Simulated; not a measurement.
**ScF3: response to strain**

ScF3 is deformed so: zz strain of -2 %. What stress and forces result, by LAPW, PAW and all-electron datasets made for the crystal?

Computed with an electronic-structure code (DFT LDA, scalar-relativistic, unless a step's input says otherwise).

### Step 1. The starting structure

Symmetry: Pm-3m, No. 221, cubic system. Conventional cell: a = 4.012 Å, b = 4.012 Å, c = 4.012 Å, α = 90.00°, β = 90.00°, γ = 90.00°. Sc (site symmetry m-3m) has 6 F at 2.01 Å as nearest neighbours. F (site symmetry 4/mmm) is surrounded by 2 Sc at 2.01 Å.

Coordinates:

```cif
data_structure
_symmetry_space_group_name_H-M 'P 1'
_symmetry_Int_Tables_number 1
_cell_length_a 4.0125
_cell_length_b 4.0125
_cell_length_c 4.0125
_cell_angle_alpha 90.000
_cell_angle_beta 90.000
_cell_angle_gamma 90.000
_cell_volume 64.60
loop_
_atom_site_label
_atom_site_type_symbol
_atom_site_fract_x
_atom_site_fract_y
_atom_site_fract_z
_atom_site_occupancy
Sc1 Sc 0.00000 0.00000 0.00000 1
F1 F 0.50000 0.00000 0.00000 1
F2 F 0.00000 0.50000 0.00000 1
F3 F 0.00000 0.00000 0.50000 1
```

Atoms are numbered in the order of the input: Sc1, F2, F3, F4.

### Step 2. The deformed structure

Space group Pm-3m before, P4/mmm after.

### Step 3. LAPW, all electrons

input.yaml

```yaml
crystal:
  lattice:
    - [4.01245, 0.0, 0.0]
    - [0.0, 4.01245, 0.0]
    - [0.0, 0.0, 3.932201]
  atoms:
    - { symbol: Sc, position: [0.0, 0.0, 0.0] }
    - { symbol: F, position: [0.5, 0.0, 0.0] }
    - { symbol: F, position: [0.0, 0.5, 0.0] }
    - { symbol: F, position: [0.0, 0.0, 0.5] }
kpoints:
  mp_grid: { grid: [6, 6, 6] }
  band_path:
    path:
      - [0.0, 0.0, 0.0]
      - [0.0, 0.5, 0.0]
      - [0.5, 0.5, 0.0]
      - [0.0, 0.0, 0.0]
      - [0.0, 0.0, 0.5]
      - [0.0, 0.5, 0.5]
      - [0.5, 0.5, 0.5]
      - [0.0, 0.0, 0.5]
      - [0.0, 0.5, 0.0]
    npoints: 5
scf:
  occupations: { method: fermi_dirac, width: 0.02 }
hamiltonian:
  xc: lda
  pseudopotentials: { kind: all_electron, lapw: { basis_error: 0.001 } }
output:
  forces: true
  stress: true
  eigenvalues: true
```

Run with:

```console
> dft run input.yaml --threads 1 --pin off --max-ram 4096MiB --backend cpu --events-out ev --progress --plain --runs-dir out
```

The log of the run:

```text
LAPW: plane waves up to 10.241 Å⁻¹, error target 1.0e-3 eV per atom; small_component_spin mean_spin; F in spheres of 0.940 Å, 9 of its electrons in bands, Dirac shells []; Sc in spheres of 1.026 Å, 19 of its electrons in bands, Dirac shells []
Engine: dft
Pseudopotentials: kind: all_electron
Pseudopotential: Sc, LAPW, valence charge 19, Koelling and Harmon's equation, gaussian nucleus
Pseudopotential: F, LAPW, valence charge 9, Koelling and Harmon's equation, gaussian nucleus
Functional definition: SPW92
  exchange = slater_x
  correlation = pw_c
Crystal: 4 atoms, lattice volume = 63.307 Å³
Basis set: ecut = 399.6152426954838 eV, 1173 PW (Γ), exchange–correlation at level 2
Bands: 28, of which v1, the nominal top of the filled ones, is band 23 counted from 1 (22 counted from 0)
Symmetry: 16 space group operations
Space group: P4/mmm (ITA 123), of the structure as read, at distance tolerance 4.0e-5 Å
k-points: 40 of 216
Non-local potential: Sc, projectors of the file, none
Non-local potential: F, projectors of the file, none
Initial density: superposition of atomic densities (chi_scale 0.1, normalization cell, long waves kept (reshape's long-wave potential 0.02 eV rms))
Initial wavefunctions: plane waves of lowest kinetic energy (no species holds an atomic orbital)
Functional: x = slater, c = lda
iter 1 solved again at ethr=7.62e-3 eV; its pass at ethr=1.00e-1 eV (dr2=3.51e0 eV) is discarded
SCF iter   1: F=—  HF=-28871.507191 eV  |F-HF|=—  |Δ(HF+E_count)|=         —  Δρ=7.15e-2  dr2=3.50e0  ethr=7.62e-3  ⟨swp⟩=2.1  Hψ=7424  notcnv=0
preconditioner: auto → Resta (q_TF=auto, 2.587 Å⁻¹)  ε∞=2.7  [insulator: Δε(μ)=9.390 eV  Ē_g=19.647 eV  σ=0.020 eV  W_gap=1.00  n_scr=18 (ndim 8)  ℏωp=25.6 eV  f_vac=0.251  D(μ)=0.00/eV (n_scr^D=0)  ε∞_Penn≈2.7]
iter 2 solved again at ethr=2.35e-4 eV; its pass at ethr=7.62e-3 eV (dr2=1.08e-1 eV) is discarded
SCF iter   2: F=—  HF=-28869.369305 eV  |F-HF|=—  |Δ(HF+E_count)|=    2.14e0  Δρ=1.38e-2  dr2=1.08e-1  ethr=2.35e-4  ⟨swp⟩=2.0  Hψ=6184  notcnv=0
SCF iter   3: F=—  HF=-28869.091064 eV  |F-HF|=—  |Δ(HF+E_count)|=   2.78e-1  Δρ=1.72e-2  dr2=2.35e-1  ethr=2.35e-4  ⟨swp⟩=3.0  Hψ=4138  notcnv=0
SCF iter   4: F=—  HF=-28869.053403 eV  |F-HF|=—  |Δ(HF+E_count)|=   3.77e-2  Δρ=3.61e-3  dr2=1.27e-2  ethr=2.35e-4  ⟨swp⟩=3.0  Hψ=3753  notcnv=0
SCF iter   5: F=—  HF=-28869.046982 eV  |F-HF|=—  |Δ(HF+E_count)|=   6.42e-3  Δρ=1.27e-3  dr2=1.34e-3  ethr=2.75e-5  ⟨swp⟩=3.0  Hψ=3686  notcnv=0
SCF iter   6: F=—  HF=-28869.046252 eV  |F-HF|=—  |Δ(HF+E_count)|=   7.30e-4  Δρ=8.35e-4  dr2=6.06e-4  ethr=2.91e-6  ⟨swp⟩=3.0  Hψ=3695  notcnv=0
SCF iter   7: F=—  HF=-28869.046043 eV  |F-HF|=—  |Δ(HF+E_count)|=   2.09e-4  Δρ=3.14e-4  dr2=1.15e-4  ethr=1.32e-6  ⟨swp⟩=2.7  Hψ=3450  notcnv=0
SCF iter   8: F=—  HF=-28869.046145 eV  |F-HF|=—  |Δ(HF+E_count)|=   1.01e-4  Δρ=7.65e-5  dr2=6.26e-6  ethr=2.51e-7  ⟨swp⟩=3.0  Hψ=3588  notcnv=0
SCF iter   9: F=—  HF=-28869.046162 eV  |F-HF|=—  |Δ(HF+E_count)|=   1.78e-5  Δρ=1.45e-5  dr2=1.90e-7  ethr=1.36e-8  ⟨swp⟩=3.0  Hψ=3532  notcnv=0
SCF iter  10: F=-28869.046163 eV  HF=-28869.046163 eV  |F-HF|=1.55e-8  |Δ(HF+E_count)|=   8.60e-7  Δρ=2.85e-6  dr2=5.63e-9  ethr=4.12e-10  ⟨swp⟩=3.0  Hψ=3582  notcnv=0
SCF 1 converged in 10 iterations: F = -28869.046163 eV  dr2 = 5.63e-9
NSCF: frozen V_eff on 41 k-points
SCF converged after 10 iterations
Free energy (F): -28869.046163 eV
Harris-Foulkes:  -28869.046163 eV  (|F-HF|=1.55e-8)
Internal energy: -28869.046163 eV  (E = F + TS)
E sigma→0 (E₀):  -28869.046163 eV
Fermi energy:    2.866179 eV
--- Per-component energies (eV) ---
  E_band       = -7470.418966
  E_kinetic    = 29016.285828
  E_xc         = -1820.487146
  E_electrostatic = -56064.844846  (all electrons and nuclei)
  E_smearing   = -0.000000  (= −TS)
  E_closure    = 0.000000  (closes the sum)
  E_atoms      = -28840.939597  (free atoms, spherical and without spin; not in F)
  Σ components = -28869.046163   (vs F -28869.046163, Δ=0.00e0)
  Basis errors (estimates in eV, not in F): energy 4.5e-4 per atom: plane waves 4.0e-4 (2.5e-4 summed), levels above the bands 1.3e-112, relativity 8.5e-9, radial functions 4.4e-5, core shells 3.2e-13; eigenvalues (radial functions only) 3.1e-6; not estimated: angular momenta, meshes, grids; target (lapw.basis_error) 1.0e-3; muffin-tin radii F 0.940 Å, Sc 1.026 Å
--- Forces (eV/Å), atoms counted from 1 ---
  atom   1  Sc    -0.00000000    -0.00000000     0.00000000
  atom   2  F      0.00000000     0.00000000     0.00000000
  atom   3  F      0.00000000    -0.00000000     0.00000000
  atom   4  F      0.00000000     0.00000000     0.00000000
  max |Σ_I F_I| component: 1.77e-30 eV/Å
--- Stress (GPa, compression-positive) ---
       -2.596719       0.000000       0.000000
        0.000000      -2.596719       0.000000
        0.000000       0.000000       2.648351
  P = ⅓ Tr σ = -0.8484 GPa (-8.484 kbar)
--- Band table (eV; the first three rows and the last of 40) ---
  k-point 0: bands = ["-647.1623", "-646.9549", "-646.9549", "-463.8528", "-378.8508", "-378.8508", "-378.8452", "-45.5399", "-24.5658", "-24.5044", "-24.5044", "-20.1119", "-19.7672", "-19.6434", "-2.0773", "-2.0773", "-2.0627", "-1.0180", "-1.0180", "-0.8468", "-0.8366", "-0.8065", "-0.8065", "5.9902", "5.9902", "6.0005", "7.3406", "7.7764"]
  k-point 1: bands = ["-647.1623", "-646.9549", "-646.9549", "-463.8528", "-378.8508", "-378.8508", "-378.8452", "-45.5382", "-24.7293", "-24.5029", "-24.5029", "-19.9085", "-19.6710", "-19.6416", "-2.4252", "-2.0475", "-2.0475", "-1.1614", "-1.1614", "-1.1208", "-0.8747", "-0.8061", "-0.8061", "6.0130", "6.2497", "6.2497", "7.6751", "7.7853"]
  k-point 2: bands = ["-647.1623", "-646.9549", "-646.9549", "-463.8528", "-378.8508", "-378.8508", "-378.8452", "-45.5346", "-25.0136", "-24.4997", "-24.4997", "-19.8275", "-19.6379", "-19.1800", "-3.2619", "-1.9495", "-1.9495", "-1.4721", "-1.4721", "-1.4337", "-0.9496", "-0.8017", "-0.8017", "6.0383", "6.7656", "6.7656", "7.8025", "8.4858"]
  k-point 39: bands = ["-647.1623", "-646.9549", "-646.9549", "-463.8528", "-378.8508", "-378.8508", "-378.8452", "-45.5227", "-25.1280", "-24.9353", "-24.9353", "-18.9003", "-18.8129", "-18.8129", "-3.6706", "-3.3447", "-3.2718", "-2.7739", "-2.7739", "-2.5503", "-0.3460", "-0.3460", "-0.2523", "7.6639", "7.7408", "7.7408", "10.6028", "10.8717"]
```

It took 30 s on 1 thread of Intel Xeon Platinum 8488C (Sapphire Rapids), shared host; peak memory 0.49 GiB.

Read from it: pressure -0.85 GPa; gap 6.24 eV, indirect from A to Γ.

### Step 4. PAW with frozen cores

input.yaml

```yaml
crystal:
  lattice:
    - [4.01245, 0.0, 0.0]
    - [0.0, 4.01245, 0.0]
    - [0.0, 0.0, 3.932201]
  atoms:
    - { symbol: Sc, position: [0.0, 0.0, 0.0] }
    - { symbol: F, position: [0.5, 0.0, 0.0] }
    - { symbol: F, position: [0.0, 0.5, 0.0] }
    - { symbol: F, position: [0.0, 0.0, 0.5] }
kpoints:
  mp_grid: { grid: [6, 6, 6] }
scf:
  occupations: { method: fermi_dirac, width: 0.02 }
hamiltonian:
  xc: lda
  pseudopotentials: { kind: paw }
output:
  forces: true
  stress: true
  eigenvalues: true
  efg: { contact_densities: true }
```

Run with:

```console
> dft run input.yaml --threads 1 --pin off --max-ram 4096MiB --backend cpu --events-out ev --progress --plain --runs-dir out
```

The log of the run:

```text
Engine: dft
Pseudopotentials: kind: paw
Pseudopotential: Sc, paw, valence charge 11, recommended cutoff 420 eV (normal)
Pseudopotential: F, paw, valence charge 7, recommended cutoff 420 eV (normal)
Functional definition: SPW92
  exchange = slater_x
  correlation = pw_c
Crystal: 4 atoms, lattice volume = 63.307 Å³
Basis set: ecut = 420 eV, 1229 PW (Γ)
Bands: 20, of which v1, the nominal top of the filled ones, is band 16 counted from 1 (15 counted from 0)
Symmetry: 16 space group operations
Space group: P4/mmm (ITA 123), of the structure as read, at distance tolerance 4.0e-5 Å
k-points: 40 of 216
Non-local potential: Sc, projectors of the file, l = 0: 3, l = 1: 2, l = 2: 3, l = 3: 1
Non-local potential: F, projectors of the file, l = 0: 2, l = 1: 2, l = 2: 1
PAW form: soft (Blöchl's): semilocal exchange-correlation on the pseudo side does not see the compensation charge
PAW frozen core: Sc, regenerated for the run's functional, and the local potential with it (the file was generated under x = pbe(κ = 0.804, μ = 0.2195149727645171), c = pbe(β = 0.06672455060314922))
PAW frozen core: F, regenerated for the run's functional, and the local potential with it (the file was generated under x = pbe(κ = 0.804, μ = 0.2195149727645171), c = pbe(β = 0.06672455060314922))
PAW one-centre angular grid: Sc, 590 points (default); XC on 64 Gauss nodes
PAW one-centre angular grid: F, 110 points (default); XC on 64 Gauss nodes
Initial density: superposition of atomic densities (neutral atoms: chi_scale 0, normalization atom), corrected by the library's trained network
Initial wavefunctions: pseudopotential atomic-orbital guess
Functional: x = slater, c = lda
SCF iter   1: F=—  HF=-4477.830083 eV  |F-HF|=—  |Δ(HF+E_count)|=         —  Δρ=1.83e-2  dr2=1.52e-1  ethr=1.77e-3  ⟨swp⟩=5.8  Hψ=3574  notcnv=0
preconditioner: auto → Resta (q_TF=auto, 2.435 Å⁻¹)  ε∞=3.2  [insulator: Δε(μ)=5.940 eV  Ē_g=17.049 eV  σ=0.020 eV  W_gap=1.00  n_scr=18 (ndim 8)  ℏωp=25.6 eV  f_vac=0.288  D(μ)=0.00/eV (n_scr^D=0)  ε∞_Penn≈3.2]
SCF iter   2: F=—  HF=-4477.791073 eV  |F-HF|=—  |Δ(HF+E_count)|=   3.90e-2  Δρ=5.86e-3  dr2=8.51e-3  ethr=4.74e-4  ⟨swp⟩=2.0  Hψ=1640  notcnv=0
SCF iter   3: F=—  HF=-4477.788555 eV  |F-HF|=—  |Δ(HF+E_count)|=   2.52e-3  Δρ=1.93e-3  dr2=1.31e-3  ethr=2.66e-5  ⟨swp⟩=2.1  Hψ=1327  notcnv=0
SCF iter   4: F=—  HF=-4477.788162 eV  |F-HF|=—  |Δ(HF+E_count)|=   3.93e-4  Δρ=3.22e-4  dr2=4.94e-5  ethr=4.09e-6  ⟨swp⟩=2.1  Hψ=1539  notcnv=0
SCF iter   5: F=—  HF=-4477.788159 eV  |F-HF|=—  |Δ(HF+E_count)|=   2.81e-6  Δρ=1.13e-4  dr2=5.38e-6  ethr=1.54e-7  ⟨swp⟩=2.0  Hψ=1078  notcnv=0
SCF iter   6: F=—  HF=-4477.788159 eV  |F-HF|=—  |Δ(HF+E_count)|=   2.69e-7  Δρ=3.35e-5  dr2=7.73e-7  ethr=1.68e-8  ⟨swp⟩=2.0  Hψ=1250  notcnv=0
SCF iter   7: F=-4477.788160 eV  HF=-4477.788160 eV  |F-HF|=1.00e-7  |Δ(HF+E_count)|=   9.30e-7  Δρ=8.20e-6  dr2=6.92e-8  ethr=3.13e-10  ⟨swp⟩=3.0  Hψ=3101  notcnv=0
SCF 1 converged in 7 iterations: F = -4477.788160 eV  dr2 = 6.92e-8
SCF converged after 7 iterations
Free energy (F): -4477.788160 eV
Harris-Foulkes:  -4477.788160 eV  (|F-HF|=1.00e-7)
Internal energy: -4477.788160 eV  (E = F + TS)
E sigma→0 (E₀):  -4477.788160 eV
Fermi energy:    2.731676 eV
--- Per-component energies (eV) ---
  E_band       = -391.865648
  E_kinetic    = 877.947893
  E_local      = -3355.558953  (includes V_loc(G=0)·N_el)
  E_nonlocal   = 307.632661
  E_hartree    = 1262.907670
  E_xc         = -337.872731
  E_vxc        = -432.460647  (∫ρ·V_xc dr)
  E_paw        = -1470.832291  (= ΣΔE_a)
  E_vpaw       = -315.253957  (= ΣTr[D̂ρ^β])
  E_aug_tail   = 0.006102  (compensation charges beyond the density's cutoff)
  E_ewald      = -1762.663189
  E_core_change = 0.644678  (= ΣΔE_core)
  E_smearing   = -0.000000  (= −TS)
  E_closure    = -0.000000  (closes the sum)
  Σ components = -4477.788160   (vs F -4477.788160, Δ=0.00e0)
--- Forces (eV/Å), atoms counted from 1 ---
  atom   1  Sc     0.00000000     0.00000000     0.00000000
  atom   2  F     -0.00000000    -0.00000000    -0.00000000
  atom   3  F      0.00000000     0.00000000     0.00000000
  atom   4  F     -0.00000000    -0.00000000     0.00000000
  max |Σ_I F_I| component: 2.15e-29 eV/Å
--- Stress (GPa, compression-positive) ---
       -2.650425       0.000000       0.000000
        0.000000      -2.650425       0.000000
        0.000000       0.000000       2.583683
  P = ⅓ Tr σ = -0.9057 GPa (-9.057 kbar)
--- PAW observables at the nuclei: V_zz in 10²¹ V/m², potentials from the cell's mean, atoms counted from 1 ---
  atom   1  Sc V_zz =    -1.368712   η = 0.0000   by run symmetry: allowed
            electrostatic potential = -2362.694659 V   contact ρ = 48235.172726 e/Å³
  atom   2  F  V_zz =    +5.690943   η = 0.0182   by run symmetry: allowed
            electrostatic potential = -733.526787 V   contact ρ = 3084.348802 e/Å³
  atom   3  F  V_zz =    +5.690943   η = 0.0182   by run symmetry: allowed
            electrostatic potential = -733.526787 V   contact ρ = 3084.348802 e/Å³
  atom   4  F  V_zz =    +4.913909   η = 0.0000   by run symmetry: allowed
            electrostatic potential = -733.337765 V   contact ρ = 3084.376072 e/Å³
--- Band table (eV; the first three rows and the last of 40) ---
  k-point 0: bands = ["-45.6769", "-24.7116", "-24.6494", "-24.6494", "-20.2474", "-19.9014", "-19.7771", "-2.2144", "-2.2144", "-2.2016", "-1.1522", "-1.1522", "-0.9815", "-0.9706", "-0.9416", "-0.9416", "5.8568", "5.8568", "5.8673", "7.2167"]
  k-point 1: bands = ["-45.6752", "-24.8744", "-24.6478", "-24.6478", "-20.0447", "-19.8050", "-19.7753", "-2.5647", "-2.1850", "-2.1850", "-1.2963", "-1.2963", "-1.2548", "-1.0091", "-0.9413", "-0.9413", "5.8798", "6.1158", "6.1158", "7.5506"]
  k-point 2: bands = ["-45.6718", "-25.1578", "-24.6447", "-24.6447", "-19.9629", "-19.7717", "-19.3151", "-3.4006", "-2.0868", "-2.0868", "-1.6075", "-1.6075", "-1.5668", "-1.0832", "-0.9363", "-0.9363", "5.9050", "6.6306", "6.6306", "7.6746"]
  k-point 39: bands = ["-45.6602", "-25.2717", "-25.0786", "-25.0786", "-19.0355", "-18.9479", "-18.9479", "-3.8092", "-3.4834", "-3.4094", "-2.9070", "-2.9070", "-2.6836", "-0.4820", "-0.4820", "-0.3882", "7.5272", "7.6038", "7.6038", "10.4655"]
```

Run time: 3 s. Hardware: 1 thread of Intel Xeon Platinum 8488C (Sapphire Rapids), shared host; peak memory 0.41 GiB.

Result: pressure -0.91 GPa; gap on the k mesh 6.24 eV; Vzz Sc1 -1.37 (η = 0.00), F2 5.69 (η = 0.02), F4 4.91 (η = 0.00) (10²¹ V/m²).

(Part 1 of 2 ends here.)
